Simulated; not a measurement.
# Al2Ru: tests of the settings

The task, for Al2Ru: sweep the occupation rule and width.

Program: an electronic-structure code. Level of theory: DFT PBE, scalar-relativistic, plane waves, PAW. These are calculated values, not measurements.

1 further run of the same task is left out (set aside as unsound or not needed).

## (1) The structure to begin with

Symmetry: Fddd, No. 70, orthorhombic system. The conventional cell has a = 4.705 Å, b = 7.980 Å, c = 8.783 Å, α = 90.00°, β = 90.00°, γ = 90.00°. Around Al (site symmetry 2) lie 5 Ru at 2.57 to 2.72 Å and 5 Al at 2.60 to 2.73 Å. Ru (site symmetry 222) is surrounded by 10 Al at 2.57 to 2.72 Å.

As a file:

```
Al Ru
1.0
     0.00000    3.98984    4.39153
     2.35247    0.00000    4.39153
     2.35247    3.98984    0.00000
Al Ru
4 2
Direct
  0.07906 0.42094 0.07906
  0.42094 0.07906 0.42094
  0.17094 0.82906 0.17094
  0.82906 0.17094 0.82906
  0.75000 0.75000 0.75000
  0.50000 0.50000 0.50000
```

Source of the structure: the Materials Project (structure only). It is taken as it stands there.

## (2) The base run, which the others are set against

Contents of input.yaml:

```yaml
crystal:
  lattice:
    - [0.0, 3.9898374997, 4.3915250777]
    - [2.3524746913, 0.0, 4.3915250777]
    - [2.3524746913, 3.9898374997, 0.0]
  atoms:
    - { symbol: Al, position: [0.07906103, 0.42093897, 0.07906103] }
    - { symbol: Al, position: [0.42093897, 0.07906103, 0.42093897] }
    - { symbol: Al, position: [0.17093897, 0.82906103, 0.17093897] }
    - { symbol: Al, position: [0.82906103, 0.17093897, 0.82906103] }
    - { symbol: Ru, position: [0.75, 0.75, 0.75] }
    - { symbol: Ru, position: [0.5, 0.5, 0.5] }
basis:
  ecutwfc: 420
kpoints:
  mp_grid: { grid: [10, 10, 10] }
hamiltonian:
  xc: pbe
scf:
  occupations: { method: gaussian, width: 0.01 }
output:
  forces: true
  stress: true
  eigenvalues: true
  populations: true
  write_density: true
  write_potential: true
  elf: true
  volumetric_format: npy
```

Its results, from an earlier run: -2318.5876 eV/atom at zero smearing, pressure 3.87 GPa, largest force 0.028 eV/Å, gap on the mesh 0.09 eV, in 6 SCF cycles and 21 s.

## (3) Occupation rule and width set to Gaussian 0.05 eV

input.yaml: that of step 2 with these lines changed.

```diff
@@ -19,3 +19,3 @@
 scf:
-  occupations: { method: gaussian, width: 0.01 }
+  occupations: { method: gaussian, width: 0.05 }
 output:
@@ -24,6 +24 @@
   eigenvalues: true
-  populations: true
-  write_density: true
-  write_potential: true
-  elf: true
-  volumetric_format: npy
```

Command:

```bash
> dft run input.yaml --threads 1 --pin off --max-ram 2560MiB --backend cpu --events-out ev --progress --plain --runs-dir out
```

The log of the run, shortened:

```text
Warning: RAYON_NUM_THREADS=1 ignored (pool sized by the plan → 1); use --threads N
[...]
Pseudopotentials: kind: paw
Pseudopotential: Al, paw, valence charge 3, recommended cutoff 420 eV (normal), Al.paw
Pseudopotential: Ru, paw, valence charge 16, recommended cutoff 420 eV (normal), Ru.paw
Functional definition: PBE
[...]
Crystal: 6 atoms, lattice volume = 82.438 Å³
Basis set: ecut = 420 eV, 1625 PW (Γ), exchange–correlation on 80×72×64 points (8 copies of the dense FFT grid, shifted against one another)
Bands: 28, of which v1, the nominal top of the filled ones, is band 22 counted from 1 (21 counted from 0)
Symmetry: 8 space group operations
Space group: Fddd (ITA 70), of the structure as read, at distance tolerance 4.4e-5 Å
k-points: 171 of 1000
[...]
SCF iter   1: F=—  HF=-13911.526335 eV  |F-HF|=—  |Δ(HF+E_count)|=         —  Δρ=3.77e-3  dr2=1.02e-2  ethr=1.77e-3  ⟨swp⟩=6.9  Hψ=22509  notcnv=0
[...]
SCF iter   6: F=-13911.525632 eV  HF=-13911.525632 eV  |F-HF|=5.91e-10  |Δ(HF+E_count)|=   6.62e-9  Δρ=1.15e-6  dr2=9.50e-10  ethr=5.22e-11  ⟨swp⟩=3.7  Hψ=16059  notcnv=0
[...]
SCF converged after 6 iterations
Free energy (F): -13911.525632 eV
[...]
E sigma→0 (E₀):  -13911.525611 eV
Entropy (-TS):   -0.000042 eV (-0.007 meV/atom)
Fermi energy:    14.219146 eV
[...]
--- Forces (eV/Å), atoms counted from 1 ---
  atom   1  Al     0.00000000     0.02810701     0.00000000
  atom   2  Al     0.00000000    -0.02810701     0.00000000
  atom   3  Al     0.00000000    -0.02810701     0.00000000
  atom   4  Al     0.00000000     0.02810701     0.00000000
  atom   5  Ru    -0.00000000     0.00000000     0.00000000
  atom   6  Ru     0.00000000     0.00000000     0.00000000
[...]
--- Stress (GPa, compression-positive) ---
        3.821881       0.000000       0.000000
        0.000000       4.012963       0.000000
        0.000000       0.000000       3.775880
  P = ⅓ Tr σ = 3.8702 GPa (38.702 kbar)
--- Band table (eV; the first three rows and the last of 171) ---
  k-point 0: bands = ["-58.3889", "-58.3763", "-28.5263", "-28.4427", "-28.4411", "-28.3901", "-28.3787", "-28.3757", "3.1432", "7.9552", "9.5245", "9.5619", "10.0575", "10.5343", "10.7329", "10.7827", "10.9130", "11.2428", "12.1880", "12.9331", "12.9756", "14.1834", "15.8724", "16.4667", [...]
[...]
```

Run time: 15 s. Hardware: 1 thread of Intel Xeon Platinum 8488C (Sapphire Rapids), shared host; peak memory 0.58 GiB.

Read-out: -2318.5876 eV/atom at zero smearing, pressure 3.87 GPa, largest force 0.028 eV/Å and a gap of 0.09 eV on the mesh.

## (4) Occupation rule and width set to Fermi–Dirac 0.03 eV

input.yaml: that of step 3 with these lines changed.

```diff
@@ -19,3 +19,3 @@
 scf:
-  occupations: { method: gaussian, width: 0.05 }
+  occupations: { method: fermi_dirac, width: 0.03 }
 output:
```

Command:

```bash
> dft run input.yaml --threads 1 --pin off --max-ram 2560MiB --backend cpu --events-out ev --progress --plain --runs-dir out
```

The log of the run, shortened:

```text
[...]
SCF converged after 6 iterations
Free energy (F): -13911.525678 eV
[...]
E sigma→0 (E₀):  -13911.525596 eV
Entropy (-TS):   -0.000163 eV (-0.027 meV/atom)
Fermi energy:    14.196012 eV
[...]
--- Forces (eV/Å), atoms counted from 1 ---
  atom   1  Al     0.00000000     0.02776812     0.00000000
  atom   2  Al     0.00000000    -0.02776812     0.00000000
  atom   3  Al     0.00000000    -0.02776812     0.00000000
  atom   4  Al     0.00000000     0.02776812     0.00000000
  atom   5  Ru     0.00000000     0.00000000     0.00000000
  atom   6  Ru    -0.00000000     0.00000000     0.00000000
[...]
--- Stress (GPa, compression-positive) ---
        3.817416       0.000000       0.000000
        0.000000       4.013222       0.000000
        0.000000       0.000000       3.781514
  P = ⅓ Tr σ = 3.8707 GPa (38.707 kbar)
--- Band table (eV; the first three rows and the last of 171) ---
[...]
```

It took 16 s on 1 thread of Intel Xeon Platinum 8488C (Sapphire Rapids), shared host; peak memory 0.59 GiB.

This run gives -2318.5876 eV/atom at zero smearing, pressure 3.87 GPa, largest force 0.028 eV/Å and a gap of 0.09 eV on the mesh.

## (5) Occupation rule and width set to Fermi–Dirac 0.05 eV

input.yaml: that of step 4 with these lines changed.

```diff
@@ -19,3 +19,3 @@
 scf:
-  occupations: { method: fermi_dirac, width: 0.03 }
+  occupations: { method: fermi_dirac, width: 0.05 }
 output:
```

Command:

```bash
> dft run input.yaml --threads 1 --pin off --max-ram 2560MiB --backend cpu --events-out ev --progress --plain --runs-dir out
```

The log of the run, shortened:

```text
[...]
SCF converged after 6 iterations
Free energy (F): -13911.525845 eV
[...]
E sigma→0 (E₀):  -13911.525552 eV
Entropy (-TS):   -0.000585 eV (-0.098 meV/atom)
Fermi energy:    14.146857 eV
[...]
--- Forces (eV/Å), atoms counted from 1 ---
  atom   1  Al     0.00000000     0.02718332     0.00000000
  atom   2  Al     0.00000000    -0.02718332     0.00000000
  atom   3  Al     0.00000000    -0.02718332     0.00000000
  atom   4  Al     0.00000000     0.02718332     0.00000000
  atom   5  Ru     0.00000000     0.00000000     0.00000000
  atom   6  Ru     0.00000000     0.00000000     0.00000000
[...]
--- Stress (GPa, compression-positive) ---
        3.808926       0.000000       0.000000
        0.000000       4.013714       0.000000
        0.000000       0.000000       3.792244
  P = ⅓ Tr σ = 3.8716 GPa (38.716 kbar)
--- Band table (eV; the first three rows and the last of 171) ---
[...]
```

Run time: 17 s. Hardware: 1 thread of Intel Xeon Platinum 8488C (Sapphire Rapids), shared host; peak memory 0.59 GiB.


## (6) Occupation rule and width: Methfessel–Paxton 0.03 eV

input.yaml: that of step 5 with these lines changed.

```diff
@@ -19,3 +19,3 @@
 scf:
-  occupations: { method: fermi_dirac, width: 0.05 }
+  occupations: { method: methfessel_paxton, width: 0.03 }
 output:
```

Command:

```bash
> dft run input.yaml --threads 1 --pin off --max-ram 2560MiB --backend cpu --events-out ev --progress --plain --runs-dir out
```

The log of the run, shortened:

```text
Warning: RAYON_NUM_THREADS=1 ignored (pool sized by the plan → 1); use --threads N
[...]
Pseudopotentials: kind: paw
Pseudopotential: Al, paw, valence charge 3, recommended cutoff 420 eV (normal), Al.paw
Pseudopotential: Ru, paw, valence charge 16, recommended cutoff 420 eV (normal), Ru.paw
Functional definition: PBE
[...]
Crystal: 6 atoms, lattice volume = 82.438 Å³
Basis set: ecut = 420 eV, 1625 PW (Γ), exchange–correlation on 80×72×64 points (8 copies of the dense FFT grid, shifted against one another)
Bands: 28, of which v1, the nominal top of the filled ones, is band 22 counted from 1 (21 counted from 0)
Symmetry: 8 space group operations
Space group: Fddd (ITA 70), of the structure as read, at distance tolerance 4.4e-5 Å
k-points: 171 of 1000
[...]
SCF iter   1: F=—  HF=-13911.526283 eV  |F-HF|=—  |Δ(HF+E_count)|=         —  Δρ=3.77e-3  dr2=1.02e-2  ethr=1.77e-3  ⟨swp⟩=7.0  Hψ=22656  notcnv=0
[...]
E sigma→0 (E₀):  -13911.525623 eV
Entropy (-TS):   0.000008 eV (0.001 meV/atom)
Fermi energy:    14.222711 eV
Step filling:    the computed levels leave a gap of 0.0916 eV = 3.1 smearing widths at the electron count; against every level under it full and every level over it empty, smearing changes F+E_penalty+E_count by +1.63e-3 meV and its σ→0 estimate by -3.82e-4 meV
[...]
--- Forces (eV/Å), atoms counted from 1 ---
  atom   1  Al     0.00000000     0.02838084     0.00000000
  atom   2  Al     0.00000000    -0.02838084     0.00000000
  atom   3  Al     0.00000000    -0.02838084     0.00000000
  atom   4  Al     0.00000000     0.02838084     0.00000000
  atom   5  Ru     0.00000000     0.00000000     0.00000000
  atom   6  Ru     0.00000000     0.00000000     0.00000000
[...]
--- Stress (GPa, compression-positive) ---
        3.825460       0.000000       0.000000
        0.000000       4.012620       0.000000
        0.000000       0.000000       3.771489
  P = ⅓ Tr σ = 3.8699 GPa (38.699 kbar)
--- Band table (eV; the first three rows and the last of 171) ---
[... band rows left out ...]
[...]
```

Run time: 15 s. Hardware: 1 thread of Intel Xeon Platinum 8488C (Sapphire Rapids), shared host; peak memory 0.59 GiB.

Read-out: -2318.5876 eV/atom at zero smearing, pressure 3.87 GPa, largest force 0.028 eV/Å and a gap of 0.09 eV on the mesh.

## (7) Occupation rule and width set to Methfessel–Paxton 0.05 eV

input.yaml: that of step 6 with these lines changed.

```diff
@@ -19,3 +19,3 @@
 scf:
-  occupations: { method: methfessel_paxton, width: 0.03 }
+  occupations: { method: methfessel_paxton, width: 0.05 }
 output:
```

Command:

```bash
> dft run input.yaml --threads 1 --pin off --max-ram 2560MiB --backend cpu --events-out ev --progress --plain --runs-dir out
```

The log of the run, shortened:

```text
Warning: RAYON_NUM_THREADS=1 ignored (pool sized by the plan → 1); use --threads N
[...]
Pseudopotentials: kind: paw
Pseudopotential: Al, paw, valence charge 3, recommended cutoff 420 eV (normal), Al.paw
Pseudopotential: Ru, paw, valence charge 16, recommended cutoff 420 eV (normal), Ru.paw
Functional definition: PBE
[...]
Crystal: 6 atoms, lattice volume = 82.438 Å³
Basis set: ecut = 420 eV, 1625 PW (Γ), exchange–correlation on 80×72×64 points (8 copies of the dense FFT grid, shifted against one another)
Bands: 28, of which v1, the nominal top of the filled ones, is band 22 counted from 1 (21 counted from 0)
Symmetry: 8 space group operations
Space group: Fddd (ITA 70), of the structure as read, at distance tolerance 4.4e-5 Å
k-points: 171 of 1000
[...]
SCF iter   1: F=—  HF=-13911.526310 eV  |F-HF|=—  |Δ(HF+E_count)|=         —  Δρ=3.77e-3  dr2=1.02e-2  ethr=1.77e-3  ⟨swp⟩=6.9  Hψ=22509  notcnv=0
[...]
Free energy (F): -13911.525599 eV
[...]
E sigma→0 (E₀):  -13911.525615 eV
Entropy (-TS):   0.000065 eV (0.011 meV/atom)
Fermi energy:    14.254314 eV
Step filling:    the computed levels leave a gap of 0.0916 eV = 1.8 smearing widths at the electron count; against every level under it full and every level over it empty, smearing changes F+E_penalty+E_count by +0.024 meV and its σ→0 estimate by +7.54e-3 meV
[...]
--- Forces (eV/Å), atoms counted from 1 ---
  atom   1  Al     0.00000000     0.02841101     0.00000000
  atom   2  Al     0.00000000    -0.02841101     0.00000000
  atom   3  Al     0.00000000    -0.02841101     0.00000000
  atom   4  Al     0.00000000     0.02841101     0.00000000
  atom   5  Ru    -0.00000000     0.00000000     0.00000000
  atom   6  Ru     0.00000000     0.00000000     0.00000000
[...]
--- Stress (GPa, compression-positive) ---
        3.824577       0.000000       0.000000
        0.000000       4.012570       0.000000
        0.000000       0.000000       3.772068
  P = ⅓ Tr σ = 3.8697 GPa (38.697 kbar)
--- Band table (eV; the first three rows and the last of 171) ---
[...]
```

It took 17 s on 1 thread of Intel Xeon Platinum 8488C (Sapphire Rapids), shared host; peak memory 0.59 GiB.

Read-out: -2318.5876 eV/atom at zero smearing, pressure 3.87 GPa, largest force 0.028 eV/Å and a gap of 0.09 eV on the mesh.

[end of part 1 of 2]
